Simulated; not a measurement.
A first try at a formation energy from the elements of Ta3W and its elements, using the program's Python interface.

`run_formation.py`
```python
from collections import Counter

import dft as az
import numpy as np

PHASES = {
    "Ta3W": (
        [(0.0, 3.2671732, 3.2671732), (3.2671732, 0.0, 3.2671732), (3.2671732, 3.2671732, 0.0)],
        [
            ("Ta", (0.25, 0.25, 0.25)),
            ("Ta", (0.75, 0.75, 0.75)),
            ("Ta", (0.5, 0.5, 0.5)),
            ("W", (0.0, 0.0, 0.0)),
        ],
    ),
    "Ta": (
        [(-1.65128, 1.65128, 1.65128), (1.65128, -1.65128, 1.65128), (1.65128, 1.65128, -1.65128)],
        [
            ("Ta", (0.0, 0.0, 0.0)),
        ],
    ),
    "W": (
        [(-1.582345, 1.582345, 1.582345), (1.582345, -1.582345, 1.582345), (1.582345, 1.582345, -1.582345)],
        [
            ("W", (0.0, 0.0, 0.0)),
        ],
    ),
}


def build(vectors, sites):
    crystal = az.Crystal(lattice=az.Lattice.of(vectors))
    for symbol, position in sites:
        crystal = crystal.atom(symbol, position)
    return crystal


def solve(name, crystal):
    calc = (
        crystal.calculation()
        .functional("PBEsol")
        .basis(550)
        .kpoints(4, 4)
        .occupations("fermi_dirac", width=0.1)
        .stress()
    )
    calc = calc.relax(force_tolerance=0.01, max_steps=30, fix_cell=["shape"])
    return calc.run(threads=1)


def counts(outcome):
    return Counter(site.symbol for site in outcome.lattice.sites)

def formation_energy(outcome, mu):
    n = counts(outcome)
    return (outcome.report["energy_sigma0_ev"] - sum(k * mu[element] for element, k in n.items())) / sum(n.values())


def volume_per_atom(outcome):
    return abs(np.linalg.det(outcome.lattice.cell_ang)) / len(outcome.lattice.sites)

phases = {name: build(*cell) for name, cell in PHASES.items()}

done = {}
for name, crystal in phases.items():
    done[name] = solve(name, crystal)
    print(f"{name}: {done[name].report['energy_sigma0_ev']:.4f} eV, {len(done[name].lattice.sites)} atoms")

references = {"Ta": "Ta", "W": "W"}
mu = {element: done[name].report["energy_sigma0_ev"] / len(done[name].lattice.sites) for element, name in references.items()}

target = done["Ta3W"]
heat = formation_energy(target, mu)
for element, value in mu.items():
    print(f"mu({element}) = {value:.4f} eV from {references[element]}, {volume_per_atom(done[references[element]]):.2f} A^3/atom")
print(f"formation energy of Ta3W: {heat:.4f} eV/atom = {96.4853 * heat:.1f} kJ/mol of atoms")
```

`python run_formation.py` gives:
```text
Traceback (most recent call last):
  File "run_formation.py", line 66, in <module>
    done[name] = solve(name, crystal)
                 ~~~~~^^^^^^^^^^^^^^^
  File "run_formation.py", line 43, in solve
    .kpoints(4, 4)
     ~~~~~~~^^^^^^
  ...
dft.errors.InputError: .kpoints: what is read by position is the divisions, one whole number for all three axes or three, or the one word "gamma", got (4, 4). The rest is named: spacing=, density=, length=, shift= (mesh steps: half a step is 0.5), center=, and points= for k-points listed one by one  [kpoints.mp_grid.grid]
```
(Library frames cut from the traceback.)

Why does it end like this?

The fault: the mesh has two divisions, not one or three. The correction:

The script, `run_formation.py`:
```python
from collections import Counter

import dft as az
import numpy as np

PHASES = {
    "Ta3W": (
        [(0.0, 3.2671732, 3.2671732), (3.2671732, 0.0, 3.2671732), (3.2671732, 3.2671732, 0.0)],
        [
            ("Ta", (0.25, 0.25, 0.25)),
            ("Ta", (0.75, 0.75, 0.75)),
            ("Ta", (0.5, 0.5, 0.5)),
            ("W", (0.0, 0.0, 0.0)),
        ],
    ),
    "Ta": (
        [(-1.65128, 1.65128, 1.65128), (1.65128, -1.65128, 1.65128), (1.65128, 1.65128, -1.65128)],
        [
            ("Ta", (0.0, 0.0, 0.0)),
        ],
    ),
    "W": (
        [(-1.582345, 1.582345, 1.582345), (1.582345, -1.582345, 1.582345), (1.582345, 1.582345, -1.582345)],
        [
            ("W", (0.0, 0.0, 0.0)),
        ],
    ),
}


def build(vectors, sites):
    crystal = az.Crystal(lattice=az.Lattice.of(vectors))
    for symbol, position in sites:
        crystal = crystal.atom(symbol, position)
    return crystal


def solve(name, crystal):
    calc = (
        crystal.calculation()
        .functional("PBEsol")
        .basis(550)
        .kpoints(spacing=0.14)
        .occupations("fermi_dirac", width=0.1)
        .stress()
    )
    calc = calc.relax(force_tolerance=0.01, max_steps=30, fix_cell=["shape"])
    return calc.run(threads=1)


def counts(outcome):
    return Counter(site.symbol for site in outcome.lattice.sites)

def formation_energy(outcome, mu):
    n = counts(outcome)
    return (outcome.report["energy_sigma0_ev"] - sum(k * mu[element] for element, k in n.items())) / sum(n.values())


def volume_per_atom(outcome):
    return abs(np.linalg.det(outcome.lattice.cell_ang)) / len(outcome.lattice.sites)

phases = {name: build(*cell) for name, cell in PHASES.items()}

done = {}
for name, crystal in phases.items():
    done[name] = solve(name, crystal)
    print(f"{name}: {done[name].report['energy_sigma0_ev']:.4f} eV, {len(done[name].lattice.sites)} atoms")

references = {"Ta": "Ta", "W": "W"}
mu = {element: done[name].report["energy_sigma0_ev"] / len(done[name].lattice.sites) for element, name in references.items()}

target = done["Ta3W"]
heat = formation_energy(target, mu)
for element, value in mu.items():
    print(f"mu({element}) = {value:.4f} eV from {references[element]}, {volume_per_atom(done[references[element]]):.2f} A^3/atom")
print(f"formation energy of Ta3W: {heat:.4f} eV/atom = {96.4853 * heat:.1f} kJ/mol of atoms")
```

With that change:

Running `python run_formation.py` prints:
```text
Ta3W: -39676.2420 eV, 4 atoms
Ta: -9806.5000 eV, 1 atoms
W: -10256.5645 eV, 1 atoms
mu(Ta) = -9806.5000 eV from Ta, 17.69 A^3/atom
mu(W) = -10256.5645 eV from W, 15.69 A^3/atom
formation energy of Ta3W: -0.0444 eV/atom = -4.3 kJ/mol of atoms
```

Reading the output:
- Absolute energies stand on the zero of these potentials, so only differences at equal settings mean something.
- Spin is left out of this run.
- Atoms and volume are relaxed with the cell's shape held, which in cells of lower than cubic symmetry can hide stresses and shift volumes.
- Spin-orbit coupling, which matters for elements this heavy, is left out.
- The cells come from databases of deposited and of computed structures, and not all need be stable phases.
- The compound is the structure given, not necessarily its lowest; energies are at zero temperature, with no correction for gases. A semilocal functional's error on such energies is often 0.05 to 0.1 eV an atom, and 0.1 to 0.3 eV against gases such as O2 or F2.
- Finished in 2.9 min on 1 thread of Arm Neoverse N1, on a shared host, peak memory 0.62 GiB.
